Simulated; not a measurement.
# F on a Ta(100) slab cut from the Fm-3m phase: a line through an energy map

How does the energy of F on a Ta(100) slab cut from the Fm-3m phase (3 atoms of substrate and one adsorbate in a 1 × 1 cell) vary with height of F4 above the plane of Ta3, at position of F4 along the diagonal of the surface cell, from above Ta3 = 2.11 Å?

Program: an electronic-structure code. Level of theory: DFT PBE, scalar-relativistic, plane waves, PAW. These are calculated values, not measurements.

3 further runs of the same task are left out: 3 set aside as unsound or not needed. Runs told in other sessions of the task aren't counted.

### Step 1. The starting structure

The structure is tetragonal, space group P4mm (No. 99). The conventional cell has a = 2.986 Å, b = 2.986 Å, c = 21.175 Å, α = 90.00°, β = 90.00°, γ = 90.00°. Ta (site symmetry 4mm) is surrounded by 8 Ta at 2.97 to 2.99 Å. Ta (site symmetry 4mm) is surrounded by 4 F at 2.15 Å. F (site symmetry 4mm) is surrounded by 5 Ta at 2.15 to 2.48 Å.

As a file:

```
CELL_PARAMETERS angstrom
2.98618 0.00000 0.00000
0.00000 2.98618 0.00000
0.00000 0.00000 21.17538
ATOMIC_POSITIONS crystal
Ta 0.50000 0.50000 0.18890
Ta 0.00000 0.00000 0.28750
Ta 0.50000 0.50000 0.38608
F 0.00000 0.00000 0.40450
```

This is the geometry of the first run shown, built on a cell relaxed beforehand with the same method.

### Step 2. What is varied

Atoms count from 1 in the order of the input.

F is moved along a line over the surface and along the normal, above a rigid substrate.

The axes are (1) position of F4 along the diagonal of the surface cell, from above Ta3: 8 values from 0.00 to 3.70 Å, periodic; (2) height of F4 above the plane of Ta3: 8 values from 0.39 to 4.03 Å.

Nothing else is relaxed. Points are written as (first, second).

### Step 3. Grid point (2.11 Å, 0.39 Å)

A dipole layer in the vacuum cancels the field that periodic copies would set up if the slab's two faces differ.

File input.yaml:

```yaml
crystal:
  lattice:
    - [2.9861803524, 0.0, 0.0]
    - [0.0, 2.9861803524, 0.0]
    - [0.0, 0.0, 21.1753827898]
  atoms:
    - { symbol: Ta, position: [0.5, 0.5, 0.1888985923] }
    - { symbol: Ta, position: [0.0, 0.0, 0.2874985452] }
    - { symbol: Ta, position: [0.5, 0.5, 0.3860795751] }
    - { symbol: F, position: [1.0, 1.0, 0.4044971878], spin: 1.0 }
basis:
  ecutwfc: 420
kpoints:
  mp_grid: { grid: [9, 9, 1] }
hamiltonian:
  xc: pbe
  pseudopotentials: { kind: paw, paw: { folder: soft_1 } }
scf:
  occupations: { method: gaussian, width: 0.1 }
output:
  forces: true
  eigenvalues: true
  populations: true
magnetization:
  spin_polarized: true
efield:
  axis: 3
  dipole_correction: true
  ramp_width: 0.04
```

Started as:

```
$ dft run input.yaml --threads 1 --pin off --max-ram 3072MiB --backend cpu --events-out ev --progress --plain --runs-dir out
```

The log of the run, shortened:

```text
Warning: RAYON_NUM_THREADS=1 ignored (pool sized by the plan → 1); use --threads N
[...]
Pseudopotentials: kind: paw
Pseudopotential: Ta, paw, valence charge 13, recommended cutoff 420 eV (normal), <dir>
Pseudopotential: F, paw, valence charge 7, recommended cutoff 420 eV (normal), <dir>
Functional definition: PBE
[...]
Crystal: 4 atoms, lattice volume = 188.827 Å³
Basis set: ecut = 420 eV, 3555 PW (Γ), exchange–correlation on 40×40×288 points (8 copies of the dense FFT grid, shifted against one another)
Bands: 29, of which v1, the nominal top of the filled ones, is band 23 counted from 1 (22 counted from 0)
Symmetry: 8 space group operations
k-points: 15 of 81
[...]
Starting moments: Σ|m| = 1 μB on 1 of 4 sites
[...]
SCF iter   1: F=—  HF=-30606.043001 eV  |F-HF|=—  |Δ(HF+E_count)|=         —  Δρ=3.40e-2 (↑3.40e-2 ↓3.37e-2)  dr2=4.53e1  dr2_m=1.08e0  M=0.026 μB ∫|m|=0.127 μB  β_m=0.31  ethr=3.10e-3  p=0.000 e·Å  D=1.08e-6 V/Å  ΔV_dip=-0.00 eV  dr2_dipole=4.95e0  V_vac-E_F(+/−)=6.11/6.11 eV  ⟨swp⟩=7.9  [...]
spin=Collinear: LDOS preconditioning applied to the charge; magnetization (m = ρ↑ − ρ↓) channel mixes plain (no charge-response kernel on spin).
[...]
density mixer auto → msr1: a metal under ldos (density of states about μ 2.16 of a free-electron gas's, 26 screened modes)
[...]
SCF iter  17: F=-30603.397849 eV  HF=-30603.397849 eV  |F-HF|=1.20e-10  |Δ(HF+E_count)|=   1.03e-9  Δρ=1.62e-7 (↑1.62e-7 ↓1.41e-7)  dr2=4.20e-11  dr2_m=3.41e-11  M=-0.000 μB ∫|m|=0.000 μB  ethr=3.48e-12  p=0.068 e·Å  D=6.55e-2 V/Å  ΔV_dip=-1.39 eV  dr2_dipole=3.76e-12  [...]
WARN: the starting moments were not kept: the SCF closed with an absolute magnetisation of 7.3e-5 μB, where they sum to 1 μB in size (1 site). That is at most 0.1 of that sum. Measured as dr2_m measures the in/out step, that magnetisation stands 4.7e-10 eV from none, at or under the [...]
SCF converged after 17 iterations
Magnetization: -0.0001 μB (23.0000 up, 23.0000 down)
Absolute magnetization: 0.0001 μB (∫|ρ↑−ρ↓|, with the PAW one-centre terms)
Spin contamination: 0.0000 ħ² per cell (⟨S²⟩ above its minimum at these occupations)
Per-site moments (μB) at R_I (Å): [(1.858373854700861e-6, 1.2249186277814679), (-1.1427729628015247e-5, 1.0219650552135757), (-1.8270945924834158e-5, 0.8857458104347098), (-2.3096660419359266e-6, 0.8857458104347098)]
Free energy (F): -30603.397849 eV
[...]
E sigma→0 (E₀):  -30603.384071 eV
Entropy (-TS):   -0.027556 eV (-6.889 meV/atom)
Fermi energy:    3.512633 eV
Dipole field:    D = 0.065488 V/Å  (p = 0.068338 e·Å, saw-weighted, corrected)
Work function:   Φ+ = 3.2867 eV   Φ− = 4.6734 eV
Levels:          The Fermi level and band energies are counted from a zero that moves with the ramp; work functions are not
[...]
--- Forces (eV/Å), atoms counted from 1 ---
  atom   1  Ta     0.00000000     0.00000000     0.60757179
  atom   2  Ta     0.00000000     0.00000000    -2.00655155
  atom   3  Ta     0.00000000     0.00000000    -1.43920116
  atom   4  F     -0.00000000     0.00000000     2.83819883
[...]
--- Band table (eV; the first three rows and the last of 30) ---
[...]
--- Löwdin populations: 4 sites ---
  site symbol       q [e]    m [muB]
     0     Ta     12.8967     0.0000
     1     Ta     12.7644    -0.0000
     2     Ta     12.6945    -0.0000
     3      F      7.3173    -0.0000
  spilling = 0.007110 (of n_electrons = 46.000000)
```

It took 48 s on 1 thread of Intel Xeon at 2.50GHz (Skylake/Cascade Lake), shared host; peak memory 0.46 GiB.

This gives work function 3.29 eV (top face), 4.67 eV (bottom face); dipole along +c 0.068 e·Å per cell.

### Step 4. The run at (2.11 Å, 0.90 Å)

input.yaml, as its differences from that of step 3:

```diff
@@ -9,3 +9,3 @@
     - { symbol: Ta, position: [0.5, 0.5, 0.3860795751] }
-    - { symbol: F, position: [1.0, 1.0, 0.4044971878], spin: 1.0 }
+    - { symbol: F, position: [1.0, 1.0, 0.4285817583], spin: 1.0 }
 basis:
```

Started as:

```
$ dft run input.yaml --threads 1 --pin off --max-ram 3072MiB --backend cpu --events-out ev --progress --plain --runs-dir out
```

The log of the run, shortened:

```text
Warning: RAYON_NUM_THREADS=1 ignored (pool sized by the plan → 1); use --threads N
[...]
Pseudopotentials: kind: paw
Pseudopotential: Ta, paw, valence charge 13, recommended cutoff 420 eV (normal), <dir>
Pseudopotential: F, paw, valence charge 7, recommended cutoff 420 eV (normal), <dir>
Functional definition: PBE
[...]
Crystal: 4 atoms, lattice volume = 188.827 Å³
Basis set: ecut = 420 eV, 3555 PW (Γ), exchange–correlation on 40×40×288 points (8 copies of the dense FFT grid, shifted against one another)
Bands: 29, of which v1, the nominal top of the filled ones, is band 23 counted from 1 (22 counted from 0)
Symmetry: 8 space group operations
k-points: 15 of 81
[...]
Starting moments: Σ|m| = 1 μB on 1 of 4 sites
[...]
SCF iter   1: F=—  HF=-30607.058203 eV  |F-HF|=—  |Δ(HF+E_count)|=         —  Δρ=3.52e-2 (↑3.00e-2 ↓3.52e-2)  dr2=2.84e1  dr2_m=1.04e0  M=0.072 μB ∫|m|=0.159 μB  β_m=0.32  ethr=3.10e-3  p=0.000 e·Å  D=1.66e-7 V/Å  ΔV_dip=-0.00 eV  dr2_dipole=5.29e-1  V_vac-E_F(+/−)=6.32/6.32 eV  ⟨swp⟩=7.6 [...]
WARN: the starting moments were not kept: the SCF closed with an absolute magnetisation of 1.2e-4 μB, where they sum to 1 μB in size (1 site). That is at most 0.1 of that sum. Measured as dr2_m measures the in/out step, that magnetisation stands 7.9e-10 eV from none, at or under the [...]
Per-site moments (μB) at R_I (Å): [(2.1096464872823767e-5, 1.2249186277814679), (2.064915919592237e-5, 1.2248024163558766), (1.7721782950160338e-5, 0.9468323174147832), (2.7486974060846306e-6, 0.9468323174147832)]
Free energy (F): -30604.999348 eV
[...]
E sigma→0 (E₀):  -30604.984700 eV
Entropy (-TS):   -0.029295 eV (-7.324 meV/atom)
Fermi energy:    3.545046 eV
Dipole field:    D = 0.086031 V/Å  (p = 0.089775 e·Å, saw-weighted, corrected)
Work function:   Φ+ = 2.8946 eV   Φ− = 4.7164 eV
Levels:          The Fermi level and band energies are counted from a zero that moves with the ramp; work functions are not
[...]
--- Forces (eV/Å), atoms counted from 1 ---
  atom   1  Ta     0.00000000     0.00000000     0.00660726
  atom   2  Ta     0.00000000     0.00000000    -1.49260991
  atom   3  Ta     0.00000000     0.00000000    -1.41572993
  atom   4  F     -0.00000000     0.00000000     2.90172856
[...]
--- Band table (eV; the first three rows and the last of 30) ---
[...]
--- Löwdin populations: 4 sites ---
  site symbol       q [e]    m [muB]
     0     Ta     12.9152     0.0000
     1     Ta     12.7477     0.0000
     2     Ta     12.5357     0.0000
     3      F      7.4513     0.0000
  spilling = 0.007612 (of n_electrons = 46.000000)
```

Run time: 54 s. Hardware: 1 thread of Intel Xeon at 2.50GHz (Skylake/Cascade Lake), shared host; peak memory 0.46 GiB.

Read from this run: work function 2.89 eV (top face), 4.72 eV (bottom face); dipole along +c 0.090 e·Å per cell.

### Step 5. Grid point (2.11 Å, 1.41 Å)

input.yaml, as its differences from that of step 4:

```diff
@@ -9,3 +9,3 @@
     - { symbol: Ta, position: [0.5, 0.5, 0.3860795751] }
-    - { symbol: F, position: [1.0, 1.0, 0.4285817583], spin: 1.0 }
+    - { symbol: F, position: [1.0, 1.0, 0.4526663289], spin: 1.0 }
 basis:
```

Started as:

```
$ dft run input.yaml --threads 1 --pin off --max-ram 3072MiB --backend cpu --events-out ev --progress --plain --runs-dir out
```

The log of the run, shortened:

```text
Warning: RAYON_NUM_THREADS=1 ignored (pool sized by the plan → 1); use --threads N
[...]
Pseudopotentials: kind: paw
Pseudopotential: Ta, paw, valence charge 13, recommended cutoff 420 eV (normal), <dir>
Pseudopotential: F, paw, valence charge 7, recommended cutoff 420 eV (normal), <dir>
Functional definition: PBE
[...]
Crystal: 4 atoms, lattice volume = 188.827 Å³
Basis set: ecut = 420 eV, 3555 PW (Γ), exchange–correlation on 40×40×288 points (8 copies of the dense FFT grid, shifted against one another)
Bands: 29, of which v1, the nominal top of the filled ones, is band 23 counted from 1 (22 counted from 0)
Symmetry: 8 space group operations
k-points: 15 of 81
[...]
Starting moments: Σ|m| = 1 μB on 1 of 4 sites
[...]
SCF iter   1: F=—  HF=-30607.307013 eV  |F-HF|=—  |Δ(HF+E_count)|=         —  Δρ=3.94e-2 (↑2.63e-2 ↓3.94e-2)  dr2=2.29e1  dr2_m=1.07e0  M=0.007 μB ∫|m|=0.142 μB  β_m=0.30  ethr=3.10e-3  p=-0.000 e·Å  D=-7.92e-7 V/Å  ΔV_dip=0.00 eV  dr2_dipole=7.97e-1  V_vac-E_F(+/−)=6.66/6.66 eV  [...]
WARN: the starting moments were not kept: the SCF closed with an absolute magnetisation of 1.1e-5 μB, where they sum to 1 μB in size (1 site). That is at most 0.1 of that sum. Measured as dr2_m measures the in/out step, that magnetisation stands 9.4e-12 eV from none, at or under the [...]
Per-site moments (μB) at R_I (Å): [(-2.249842590686633e-6, 1.2249186277814679), (3.282489874406189e-6, 1.2248024163558766), (-1.0870765228017212e-6, 1.0473550095595094), (1.890403428113211e-7, 1.0473550095595094)]
Free energy (F): -30605.747025 eV
[...]
E sigma→0 (E₀):  -30605.740393 eV
Entropy (-TS):   -0.013263 eV (-3.316 meV/atom)
Fermi energy:    2.627163 eV
Dipole field:    D = -0.029318 V/Å  (p = -0.030594 e·Å, saw-weighted, corrected)
Work function:   Φ+ = 5.2273 eV   Φ− = 4.6065 eV
Levels:          The Fermi level and band energies are counted from a zero that moves with the ramp; work functions are not
[...]
--- Forces (eV/Å), atoms counted from 1 ---
  atom   1  Ta    -0.00000000     0.00000000     0.11372523
  atom   2  Ta     0.00000000     0.00000000    -0.84820723
  atom   3  Ta    -0.00000000     0.00000000     0.97947033
  atom   4  F     -0.00000000     0.00000000    -0.24499527
[...]
--- Band table (eV; the first three rows and the last of 30) ---
[...]
--- Löwdin populations: 4 sites ---
  site symbol       q [e]    m [muB]
     0     Ta     12.9668    -0.0000
     1     Ta     12.7471     0.0000
     2     Ta     12.4101    -0.0000
     3      F      7.5261     0.0000
  spilling = 0.007607 (of n_electrons = 46.000000)
```

Run time: 41 s. Hardware: 1 thread of Intel Xeon at 2.50GHz (Skylake/Cascade Lake), shared host; peak memory 0.46 GiB.

Read from this run: work function 5.23 eV (top face), 4.61 eV (bottom face); gap on the mesh 0.10 eV, too small against the smearing to count; dipole along +c -0.031 e·Å per cell.

(Part 1 of 2 ends here.)
